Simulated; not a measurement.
# GaNHS (quartet): PBE, BLYP, r2SCAN, PBE0, B3LYP over vertical spin and charge gaps and displaced geometries, cc-pVDZ, part 2 of 3

Gaussian basis; cc-pVDZ, all electrons in the functionals.

## 17. r2SCAN, displaced geometry v1

in.yaml

```yaml
crystal:
  periodic: [false, false, false]
  atoms:
    - {symbol: N, position_ang: [-0.011961, -1.405521, 1.195233]}
    - {symbol: Ga, position_ang: [-0.012794, 0.408261, 0.488734]}
    - {symbol: S, position_ang: [0.035170, -0.206439, -1.598373]}
    - {symbol: H, position_ang: [-0.067607, -2.141968, 0.431154]}
basis:
  gaussian: {orbitals: cc-pVDZ}
magnetization: {spin_polarized: true, initial_magnetization: 3}
hamiltonian: {xc: {name: r2SCAN}}
output: {forces: true}
```

On the command line:

```
> dft run in.yaml --threads 1 --pin off --events-out ev --progress --plain --max-ram 2393MiB
```

The log of the run:

```text
Functional definition: r2SCAN
  name "r2SCAN"
  cite "Furness, Kaplan, Ning, Perdew & Sun, J. Phys. Chem. Lett. 11, 8208 (2020) doi:10.1021/acs.jpclett.0c02405"
  cite "Furness, Kaplan, Ning, Perdew & Sun, J. Phys. Chem. Lett. 11, 9248 (2020) doi:10.1021/acs.jpclett.0c03077"
  parent r2scan
  parameter k0 = 0.174
  parameter k1 = 0.065
  parameter a1 = 4.9479
  exchange = r2scan_x(k0 = k0, k1 = k1, a1 = a1)
  correlation = r2scan_c
700 factors; integrals over basis functions are off by at most 5.0e-4 eV
mean field evaluation 1: about -64697.6757 eV, gradient 5.3e1 eV
mean field evaluation 2: about -64546.4486 eV, gradient 1.1e2 eV
mean field evaluation 4: about -64702.9882 eV, gradient 3.7e1 eV
mean field evaluation 8: about -64714.2173 eV, gradient 5.0e0 eV
mean field evaluation 16: about -64714.4078 eV, gradient 2.6e-3 eV
mean field evaluation 32: about -64714.3596 eV, gradient 2.4e0 eV
mean field -64714.40779073 eV, -2378.2106213082 hartree, gradient 1.7e-5 eV, S^2 3.774700; 6 other end points of the search recorded, 0 dependent functions left out
the calculation of the forces begins
reference -64714.40780223 eV, -2378.2106217308 hartree; 29, 26 occupied and 35, 38 virtual orbitals, 700 factors
Total energy: -64714.40780223 eV, -2378.2106217308 hartree
Atom 0 at    -0.011961    -1.405521     1.195233 Å, force    -0.092826    -0.626448    -0.646514 eV/Å
Atom 1 at    -0.012794     0.408261     0.488734 Å, force     0.034466     0.157680    -0.181866 eV/Å
Atom 2 at     0.035170    -0.206439    -1.598373 Å, force    -0.023491     0.002754     0.240118 eV/Å
Atom 3 at    -0.067607    -2.141968     0.431154 Å, force     0.081852     0.466013     0.588262 eV/Å
Dipole moment:    -0.021453     0.030603     0.268003 e Å
```

Run time: 21 s. Hardware: 1 thread of Arm Neoverse N1, shared host.

From the report: ⟨S²⟩ of the determinant 3.775 (pure quartet: 3.75).

From charge 0, quartet: +0.016 eV.

## 18. r2SCAN, displaced geometry v2

in.yaml

```yaml
crystal:
  periodic: [false, false, false]
  atoms:
    - {symbol: N, position_ang: [0.122690, -1.401188, 1.165564]}
    - {symbol: Ga, position_ang: [-0.042184, 0.437110, 0.481812]}
    - {symbol: S, position_ang: [0.034437, -0.269324, -1.570862]}
    - {symbol: H, position_ang: [0.117545, -2.197307, 0.447076]}
basis:
  gaussian: {orbitals: cc-pVDZ}
magnetization: {spin_polarized: true, initial_magnetization: 3}
hamiltonian: {xc: {name: r2SCAN}}
```

Same command.

The log of the run, shortened:

```text
Functional definition: r2SCAN
  name "r2SCAN"
  cite "Furness, Kaplan, Ning, Perdew & Sun, J. Phys. Chem. Lett. 11, 8208 (2020) doi:10.1021/acs.jpclett.0c02405"
  cite "Furness, Kaplan, Ning, Perdew & Sun, J. Phys. Chem. Lett. 11, 9248 (2020) doi:10.1021/acs.jpclett.0c03077"
  parent r2scan
[...]
700 factors; integrals over basis functions are off by at most 5.1e-4 eV
[...]
mean field -64714.40701436 eV, -2378.2105927773 hartree, gradient 1.9e-5 eV, S^2 3.776487; 5 other end points of the search recorded, 0 dependent functions left out
reference -64714.40702586 eV, -2378.2105931997 hartree; 29, 26 occupied and 35, 38 virtual orbitals, 700 factors
Total energy: -64714.40702586 eV, -2378.2105931997 hartree
```

Run time: 18 s. Hardware: 1 thread of Arm Neoverse N1, shared host.

From the report: ⟨S²⟩ of the determinant 3.776 (pure quartet: 3.75).

From charge 0, quartet: +0.017 eV.

## 19. PBE0, charge 0, quartet

in.yaml

```yaml
crystal:
  periodic: [false, false, false]
  atoms:
    - {symbol: N, position_ang: [0.000000, -1.403476, 1.173608]}
    - {symbol: Ga, position_ang: [0.000000, 0.426448, 0.478262]}
    - {symbol: S, position_ang: [0.000000, -0.247562, -1.566231]}
    - {symbol: H, position_ang: [0.000000, -2.120276, 0.433493]}
basis:
  gaussian: {orbitals: cc-pVDZ}
magnetization: {spin_polarized: true, initial_magnetization: 3}
hamiltonian: {xc: {name: PBE0}}
output: {orbitals: {seedname: orbitals}}
```

The command is unchanged.

The log of the run, shortened:

```text
Functional definition: PBE0
  name "PBE0"
  cite "Adamo & Barone, J. Chem. Phys. 110, 6158 (1999) doi:10.1063/1.478522"
  cite "Perdew, Burke & Ernzerhof, Phys. Rev. Lett. 77, 3865 (1996) doi:10.1103/PhysRevLett.77.3865"
  parent pbe
[...]
698 factors; integrals over basis functions are off by at most 1.3e-3 eV
[...]
mean field -64703.68556061 eV, -2377.8165866193 hartree, gradient 1.9e-5 eV, S^2 3.771349; 5 other end points of the search recorded, 0 dependent functions left out
reference -64703.68558408 eV, -2377.8165874815 hartree; 29, 26 occupied and 35, 38 virtual orbitals, 698 factors
Total energy: -64703.68558408 eV, -2377.8165874815 hartree
```

Run time: 12 s. Hardware: 1 thread of Arm Neoverse N1, shared host.

From the report: ⟨S²⟩ of the determinant 3.771 (pure quartet: 3.75).

## 20. PBE0, charge 0, doublet

Edit in.yaml of step 19 so:

```diff
@@ -9,3 +9,3 @@
   gaussian: {orbitals: cc-pVDZ}
-magnetization: {spin_polarized: true, initial_magnetization: 3}
+magnetization: {spin_polarized: true, initial_magnetization: 1}
 hamiltonian: {xc: {name: PBE0}}
```

Launched as before.

The log of the run, shortened:

```text
Functional definition: PBE0
  name "PBE0"
  cite "Adamo & Barone, J. Chem. Phys. 110, 6158 (1999) doi:10.1063/1.478522"
  cite "Perdew, Burke & Ernzerhof, Phys. Rev. Lett. 77, 3865 (1996) doi:10.1103/PhysRevLett.77.3865"
  parent pbe
[...]
698 factors; integrals over basis functions are off by at most 1.3e-3 eV
[...]
mean field -64703.64380317 eV, -2377.8150520617 hartree, gradient 9.5e-6 eV, S^2 1.684781; 13 other end points of the search recorded, 0 dependent functions left out
reference -64703.64382695 eV, -2377.8150529352 hartree; 28, 27 occupied and 36, 37 virtual orbitals, 698 factors
Total energy: -64703.64382695 eV, -2377.8150529352 hartree
```

It took 43 s on 1 thread of Arm Neoverse N1, shared host.

From the report: ⟨S²⟩ of the determinant 1.685 (pure doublet: 0.75). The determinant of PBE0 (⟨S²⟩ 1.68) is far from a pure spin state, so its energy mixes those of several spin states; that is harmless only where they are near-degenerate.

From charge 0, quartet: +0.042 eV.

## 21. PBE0, charge 0, sextet

Edit in.yaml of step 20 so:

```diff
@@ -9,4 +9,4 @@
   gaussian: {orbitals: cc-pVDZ}
-magnetization: {spin_polarized: true, initial_magnetization: 1}
+magnetization: {spin_polarized: true, initial_magnetization: 5}
 hamiltonian: {xc: {name: PBE0}}
-output: {orbitals: {seedname: orbitals}}
+output: {forces: true, orbitals: {seedname: orbitals}}
```

Launched as before.

The log of the run:

```text
Functional definition: PBE0
  name "PBE0"
  cite "Adamo & Barone, J. Chem. Phys. 110, 6158 (1999) doi:10.1063/1.478522"
  cite "Perdew, Burke & Ernzerhof, Phys. Rev. Lett. 77, 3865 (1996) doi:10.1103/PhysRevLett.77.3865"
  parent pbe
  parameter a = 0.25
  parameter kappa = 0.804
  parameter beta = 0.06672455060314922
  exchange = (1 - a)*pbe_x(kappa = kappa, mu = beta*pi^2/3) + a*exact_x
  correlation = pbe_c(beta = beta)
698 factors; integrals over basis functions are off by at most 1.3e-3 eV
mean field evaluation 1: about -64696.0826 eV, gradient 2.4e1 eV
mean field evaluation 2: about -64668.6626 eV, gradient 6.0e1 eV
mean field evaluation 4: about -64699.5821 eV, gradient 3.6e0 eV
mean field evaluation 8: about -64699.7004 eV, gradient 5.8e-1 eV
mean field evaluation 16: about -64699.7774 eV, gradient 1.1e-3 eV
mean field evaluation 32: about -64699.4900 eV, gradient 3.0e0 eV
mean field -64699.77737183 eV, -2377.6729633304 hartree, gradient 1.2e-5 eV, S^2 8.763489; 1 other end points of the search recorded, 0 dependent functions left out
the calculation of the forces begins
reference -64699.77739765 eV, -2377.6729642793 hartree; 30, 25 occupied and 34, 39 virtual orbitals, 698 factors
Total energy: -64699.77739765 eV, -2377.6729642793 hartree
Atom 0 at     0.000000    -1.403476     1.173608 Å, force    -0.000000    -1.293665     0.256185 eV/Å
Atom 1 at     0.000000     0.426448     0.478262 Å, force     0.000000     2.973030     2.164024 eV/Å
Atom 2 at     0.000000    -0.247562    -1.566231 Å, force     0.000000    -0.983276    -2.431170 eV/Å
Atom 3 at     0.000000    -2.120276     0.433493 Å, force     0.000000    -0.696089     0.010961 eV/Å
Dipole moment:    -0.000000    -0.461493    -0.132423 e Å
```

Wall time 11 s (1 thread of Arm Neoverse N1, shared host).

From the report: ⟨S²⟩ of the determinant 8.763 (pure sextet: 8.75).

From charge 0, quartet: +3.908 eV.

The fields below are evaluated on a grid from the run's orbitals.

Frontier orbitals at PBE0/cc-pVDZ (alpha spin), with the share of their density that lies nearest to each atom:

```tsv
orbital	energy (eV)	lies on
HOMO-1	-6.88	Ga2 69 %; S3 22 %; N1 7 %
HOMO	-3.28	Ga2 80 %; S3 10 %; N1 9 %
LUMO	0.51	Ga2 55 %; N1 20 %; S3 13 %
```

ELF in a plane through or near 4 of the atoms.

Ten even steps from ' ' (0.00) to '@' (0.99):
```
                                                        
                                                        
                  ....                                  
          ..::--========::..                            
        ::==++**##%%%%##**--                            
      ..==**##%%%%@@@@%%##--    ..====::                
    ..--**%%%%######%%@@##--  ::**@@@@##==              
    ::++%%%%##--==++::%%##::  ++@@@@@@%%++..            
  ..--++%%%%**::**##::%%**....++@@@@@@%%==..            
  ..--++%%@@%%==--::++##==::::++##%%%%##++--..          
    ::==##%%%%%%%%##**::::..--##++++==%%##**--..        
      ..--==++++==::::====::..**%%++%%%%%%**==..        
        ..::::::::..--++++++..--##%%%%%%##**--..        
            ........--++**++....--++****++--..          
              ..::::..::::..............                
              ..::--::::::::::..                        
              ..::==========--::                        
                ..::--==----::..                        
                    ........                            
                                                        
```
The map spans 8.5 Å across and 7.5 Å up, centred on the molecule. Atoms in the plane (x, y in Å): N1 (1.2, -0.3), Ga2 (-0.6, -1.2), S3 (-1.6, 0.7), H4 (1.1, 0.7).

log10 of the density (e/Å³) in the same plane.

Values, 10 rows by 14 columns:
```
-4.0 -4.0 -4.0 -4.0 -3.9 -3.9 -4.0 -4.0 -4.0 -4.0 -4.0 -4.0 -4.0 -4.0
-4.0 -4.0 -3.1 -2.6 -2.4 -2.4 -2.8 -3.4 -3.9 -4.0 -4.0 -4.0 -4.0 -4.0
-3.8 -2.7 -1.8 -1.3 -1.0 -1.0 -1.6 -2.1 -2.4 -2.5 -3.0 -3.8 -4.0 -4.0
-3.1 -2.1 -1.1 -0.3  0.1 -0.1 -0.8 -1.4 -1.1 -1.1 -1.8 -2.8 -4.0 -4.0
-2.9 -1.9 -0.7  0.0  1.9  0.5 -0.5 -0.9 -0.1  0.0 -1.0 -2.0 -3.5 -4.0
-3.1 -2.2 -1.2 -0.5 -0.1 -0.1 -0.3 -0.4  0.4  0.6 -0.4 -1.5 -3.1 -4.0
-3.7 -2.8 -1.8 -1.2 -0.7  0.6  1.6 -0.1 -0.1 -0.1 -0.8 -1.7 -3.3 -4.0
-4.0 -3.4 -2.5 -1.8 -1.0 -0.4  0.2 -0.5 -1.2 -1.6 -2.1 -2.9 -4.0 -4.0
-4.0 -3.7 -2.9 -2.2 -1.7 -1.2 -1.1 -1.4 -1.9 -2.6 -3.2 -4.0 -4.0 -4.0
-3.6 -3.4 -3.3 -2.8 -2.4 -2.1 -2.0 -2.2 -2.6 -3.2 -3.9 -4.0 -4.0 -4.0
```
The map spans 8.5 Å across and 7.5 Å up, centred on the molecule. Atoms in the plane (x, y in Å): N1 (1.2, -0.3), Ga2 (-0.6, -1.2), S3 (-1.6, 0.7), H4 (1.1, 0.7).

On the surface of density 0.002 e/bohr³ the electrostatic potential runs from -0.85 V near Ga2 to 2.14 V near H4.

The spin density lies nearest to N1 34 %; Ga2 33 %; S3 31 %.

## 22. PBE0, charge 1, triplet

Edit in.yaml of step 21 so:

```diff
@@ -9,4 +9,5 @@
   gaussian: {orbitals: cc-pVDZ}
-magnetization: {spin_polarized: true, initial_magnetization: 5}
+total_charge: 1
+magnetization: {spin_polarized: true, initial_magnetization: 2}
 hamiltonian: {xc: {name: PBE0}}
-output: {forces: true, orbitals: {seedname: orbitals}}
+output: {orbitals: {seedname: orbitals}}
```

The command is unchanged.

The log of the run, shortened:

```text
Functional definition: PBE0
  name "PBE0"
  cite "Adamo & Barone, J. Chem. Phys. 110, 6158 (1999) doi:10.1063/1.478522"
  cite "Perdew, Burke & Ernzerhof, Phys. Rev. Lett. 77, 3865 (1996) doi:10.1103/PhysRevLett.77.3865"
  parent pbe
[...]
698 factors; integrals over basis functions are off by at most 1.3e-3 eV
[...]
mean field -64694.70805861 eV, -2377.4866695059 hartree, gradient 6.9e-6 eV, S^2 2.379916; 10 other end points of the search recorded, 0 dependent functions left out
reference -64694.70808233 eV, -2377.4866703776 hartree; 28, 26 occupied and 36, 38 virtual orbitals, 698 factors
Total energy: -64694.70808233 eV, -2377.4866703776 hartree
```

Wall time 54 s (1 thread of Arm Neoverse N1, shared host).

From the report: ⟨S²⟩ of the determinant 2.380 (pure triplet: 2.00).

From charge 0, quartet: +8.978 eV.

## 23. PBE0, charge 1, quintet

Edit in.yaml of step 22 so:

```diff
@@ -10,3 +10,3 @@
 total_charge: 1
-magnetization: {spin_polarized: true, initial_magnetization: 2}
+magnetization: {spin_polarized: true, initial_magnetization: 4}
 hamiltonian: {xc: {name: PBE0}}
```

The command is unchanged.

The log of the run, shortened:

```text
Functional definition: PBE0
  name "PBE0"
  cite "Adamo & Barone, J. Chem. Phys. 110, 6158 (1999) doi:10.1063/1.478522"
  cite "Perdew, Burke & Ernzerhof, Phys. Rev. Lett. 77, 3865 (1996) doi:10.1103/PhysRevLett.77.3865"
  parent pbe
[...]
698 factors; integrals over basis functions are off by at most 1.3e-3 eV
[...]
mean field -64694.44713027 eV, -2377.4770805661 hartree, gradient 4.0e-6 eV, S^2 6.016221; 2 other end points of the search recorded, 0 dependent functions left out
reference -64694.44715476 eV, -2377.4770814661 hartree; 29, 25 occupied and 35, 39 virtual orbitals, 698 factors
Total energy: -64694.44715476 eV, -2377.4770814661 hartree
```

Run time: 19 s. Hardware: 1 thread of Arm Neoverse N1, shared host.

From the report: ⟨S²⟩ of the determinant 6.016 (pure quintet: 6.00).

From charge 0, quartet: +9.238 eV.

## 24. PBE0, displaced geometry v1

in.yaml

```yaml
crystal:
  periodic: [false, false, false]
  atoms:
    - {symbol: N, position_ang: [-0.011961, -1.405521, 1.195233]}
    - {symbol: Ga, position_ang: [-0.012794, 0.408261, 0.488734]}
    - {symbol: S, position_ang: [0.035170, -0.206439, -1.598373]}
    - {symbol: H, position_ang: [-0.067607, -2.141968, 0.431154]}
basis:
  gaussian: {orbitals: cc-pVDZ}
magnetization: {spin_polarized: true, initial_magnetization: 3}
hamiltonian: {xc: {name: PBE0}}
output: {forces: true, orbitals: {seedname: orbitals}}
```

Launched as before.

The log of the run:

```text
Functional definition: PBE0
  name "PBE0"
  cite "Adamo & Barone, J. Chem. Phys. 110, 6158 (1999) doi:10.1063/1.478522"
  cite "Perdew, Burke & Ernzerhof, Phys. Rev. Lett. 77, 3865 (1996) doi:10.1103/PhysRevLett.77.3865"
  parent pbe
  parameter a = 0.25
  parameter kappa = 0.804
  parameter beta = 0.06672455060314922
  exchange = (1 - a)*pbe_x(kappa = kappa, mu = beta*pi^2/3) + a*exact_x
  correlation = pbe_c(beta = beta)
700 factors; integrals over basis functions are off by at most 5.0e-4 eV
mean field evaluation 1: about -64690.5298 eV, gradient 4.7e1 eV
mean field evaluation 2: about -64568.6510 eV, gradient 1.1e2 eV
mean field evaluation 4: about -64697.1464 eV, gradient 3.0e1 eV
mean field evaluation 8: about -64703.5641 eV, gradient 1.2e0 eV
mean field evaluation 16: about -64703.6694 eV, gradient 2.0e-2 eV
mean field evaluation 32: about -64703.6694 eV, gradient 5.0e-5 eV
mean field -64703.66943251 eV, -2377.8159939223 hartree, gradient 1.7e-5 eV, S^2 3.770992; 6 other end points of the search recorded, 0 dependent functions left out
the calculation of the forces begins
reference -64703.66945615 eV, -2377.8159947910 hartree; 29, 26 occupied and 35, 38 virtual orbitals, 700 factors
Total energy: -64703.66945615 eV, -2377.8159947910 hartree
Atom 0 at    -0.011961    -1.405521     1.195233 Å, force    -0.088825    -0.850157    -0.520215 eV/Å
Atom 1 at    -0.012794     0.408261     0.488734 Å, force     0.028212     0.261544    -0.216793 eV/Å
Atom 2 at     0.035170    -0.206439    -1.598373 Å, force    -0.020259     0.002865     0.152744 eV/Å
Atom 3 at    -0.067607    -2.141968     0.431154 Å, force     0.080873     0.585748     0.584264 eV/Å
Dipole moment:    -0.022510     0.067128     0.263651 e Å
```

Wall time 16 s (1 thread of Arm Neoverse N1, shared host).

From the report: ⟨S²⟩ of the determinant 3.771 (pure quartet: 3.75).

From charge 0, quartet: +0.016 eV.

## 25. PBE0, displaced geometry v2

in.yaml

```yaml
crystal:
  periodic: [false, false, false]
  atoms:
    - {symbol: N, position_ang: [0.122690, -1.401188, 1.165564]}
    - {symbol: Ga, position_ang: [-0.042184, 0.437110, 0.481812]}
    - {symbol: S, position_ang: [0.034437, -0.269324, -1.570862]}
    - {symbol: H, position_ang: [0.117545, -2.197307, 0.447076]}
basis:
  gaussian: {orbitals: cc-pVDZ}
magnetization: {spin_polarized: true, initial_magnetization: 3}
hamiltonian: {xc: {name: PBE0}}
output: {orbitals: {seedname: orbitals}}
```

The command is unchanged.

The log of the run, shortened:

```text
Functional definition: PBE0
  name "PBE0"
  cite "Adamo & Barone, J. Chem. Phys. 110, 6158 (1999) doi:10.1063/1.478522"
  cite "Perdew, Burke & Ernzerhof, Phys. Rev. Lett. 77, 3865 (1996) doi:10.1103/PhysRevLett.77.3865"
  parent pbe
[...]
700 factors; integrals over basis functions are off by at most 5.1e-4 eV
[...]
mean field -64703.66260371 eV, -2377.8157429687 hartree, gradient 3.9e-5 eV, S^2 3.773062; 6 other end points of the search recorded, 0 dependent functions left out
reference -64703.66262736 eV, -2377.8157438376 hartree; 29, 26 occupied and 35, 38 virtual orbitals, 700 factors
Total energy: -64703.66262736 eV, -2377.8157438376 hartree
```

Wall time 12 s (1 thread of Arm Neoverse N1, shared host).

From the report: ⟨S²⟩ of the determinant 3.773 (pure quartet: 3.75).

From charge 0, quartet: +0.023 eV.

Orbitals, density, ELF and potential are computed afterwards from the orbital file.

Frontier orbitals at PBE0/cc-pVDZ (alpha spin), with the share of their density that lies nearest to each atom:

```tsv
orbital	energy (eV)	lies on
HOMO-1	-7.52	S3 88 %; Ga2 7 %
HOMO	-6.86	Ga2 55 %; S3 35 %; N1 7 %
LUMO	-1.31	Ga2 79 %; S3 12 %; N1 9 %
```

ELF in a plane through or near 4 of the atoms.

Values, 10 rows by 14 columns:
```
0.00 0.00 0.01 0.01 0.07 0.21 0.24 0.08 0.01 0.00 0.00 0.00 0.00 0.00
0.00 0.00 0.02 0.28 0.84 0.97 0.95 0.82 0.22 0.01 0.00 0.00 0.00 0.00
0.00 0.00 0.07 0.49 0.67 0.42 0.30 0.37 0.14 0.05 0.02 0.00 0.00 0.00
0.00 0.00 0.05 0.30 0.31 0.42 0.70 0.17 0.41 0.69 0.64 0.21 0.00 0.00
0.00 0.03 0.23 0.46 0.44 0.22 0.45 0.30 0.74 0.83 0.89 0.52 0.01 0.00
0.01 0.18 0.66 0.78 0.28 0.55 0.36 0.29 0.80 0.88 0.55 0.15 0.00 0.00
0.01 0.17 0.71 0.66 0.50 0.29 0.62 0.09 0.89 0.98 0.66 0.04 0.00 0.00
0.00 0.04 0.36 0.71 0.85 0.85 0.60 0.06 0.07 0.57 0.15 0.00 0.00 0.00
0.00 0.00 0.05 0.19 0.34 0.37 0.18 0.01 0.00 0.00 0.00 0.00 0.00 0.00
0.00 0.00 0.00 0.00 0.01 0.01 0.00 0.00 0.00 0.00 0.00 0.00 0.00 0.00
```
The map spans 8.5 Å across and 7.5 Å up, centred on the molecule. Atoms in the plane (x, y in Å): N1 (1.1, 0.3), Ga2 (-0.7, 1.2), S3 (-1.6, -0.8), H4 (1.2, -0.7).

On the surface of density 0.002 e/bohr³ the electrostatic potential runs from -0.77 V near S3 to 1.79 V near Ga2.

The spin density lies nearest to N1 44 %; S3 30 %; Ga2 23 %.

## 26. B3LYP, charge 0, quartet

in.yaml

```yaml
crystal:
  periodic: [false, false, false]
  atoms:
    - {symbol: N, position_ang: [0.000000, -1.403476, 1.173608]}
    - {symbol: Ga, position_ang: [0.000000, 0.426448, 0.478262]}
    - {symbol: S, position_ang: [0.000000, -0.247562, -1.566231]}
    - {symbol: H, position_ang: [0.000000, -2.120276, 0.433493]}
basis:
  gaussian: {orbitals: cc-pVDZ}
magnetization: {spin_polarized: true, initial_magnetization: 3}
hamiltonian: {xc: {name: B3LYP}}
```

Launched as before.

The log of the run, shortened:

```text
Functional definition: B3LYP
  name "B3LYP"
  cite "Stephens, Devlin, Chabalowski & Frisch, J. Phys. Chem. 98, 11623 (1994) doi:10.1021/j100096a001"
  cite "Becke, Phys. Rev. A 38, 3098 (1988) doi:10.1103/PhysRevA.38.3098"
  cite "Lee, Yang & Parr, Phys. Rev. B 37, 785 (1988) doi:10.1103/PhysRevB.37.785"
  cite "Vosko, Wilk & Nusair, Can. J. Phys. 58, 1200 (1980) doi:10.1139/p80-159"
[...]
698 factors; integrals over basis functions are off by at most 1.3e-3 eV
[...]
mean field -64717.86096584 eV, -2378.3375231531 hartree, gradient 4.1e-5 eV, S^2 3.771121; 5 other end points of the search recorded, 0 dependent functions left out
reference -64717.86116849 eV, -2378.3375306001 hartree; 29, 26 occupied and 35, 38 virtual orbitals, 698 factors
Total energy: -64717.86116849 eV, -2378.3375306001 hartree
```

It took 9.5 s on 1 thread of Arm Neoverse N1, shared host.

From the report: ⟨S²⟩ of the determinant 3.771 (pure quartet: 3.75).

## 27. B3LYP, charge 0, doublet

Edit in.yaml of step 26 so:

```diff
@@ -9,3 +9,3 @@
   gaussian: {orbitals: cc-pVDZ}
-magnetization: {spin_polarized: true, initial_magnetization: 3}
+magnetization: {spin_polarized: true, initial_magnetization: 1}
 hamiltonian: {xc: {name: B3LYP}}
```

Same command.

The log of the run, shortened:

```text
Functional definition: B3LYP
  name "B3LYP"
  cite "Stephens, Devlin, Chabalowski & Frisch, J. Phys. Chem. 98, 11623 (1994) doi:10.1021/j100096a001"
  cite "Becke, Phys. Rev. A 38, 3098 (1988) doi:10.1103/PhysRevA.38.3098"
  cite "Lee, Yang & Parr, Phys. Rev. B 37, 785 (1988) doi:10.1103/PhysRevB.37.785"
  cite "Vosko, Wilk & Nusair, Can. J. Phys. 58, 1200 (1980) doi:10.1139/p80-159"
[...]
698 factors; integrals over basis functions are off by at most 1.3e-3 eV
[...]
mean field -64717.82556778 eV, -2378.3362222980 hartree, gradient 3.7e-5 eV, S^2 1.651382; 13 other end points of the search recorded, 0 dependent functions left out
reference -64717.82576933 eV, -2378.3362297051 hartree; 28, 27 occupied and 36, 37 virtual orbitals, 698 factors
Total energy: -64717.82576933 eV, -2378.3362297051 hartree
```

It took 41 s on 1 thread of Arm Neoverse N1, shared host.

From the report: ⟨S²⟩ of the determinant 1.651 (pure doublet: 0.75). The determinant of B3LYP (⟨S²⟩ 1.65) is far from a pure spin state, so its energy mixes those of several spin states; that is harmless only where they are near-degenerate.

From charge 0, quartet: +0.035 eV.

(Part 2 of 3 ends here.)
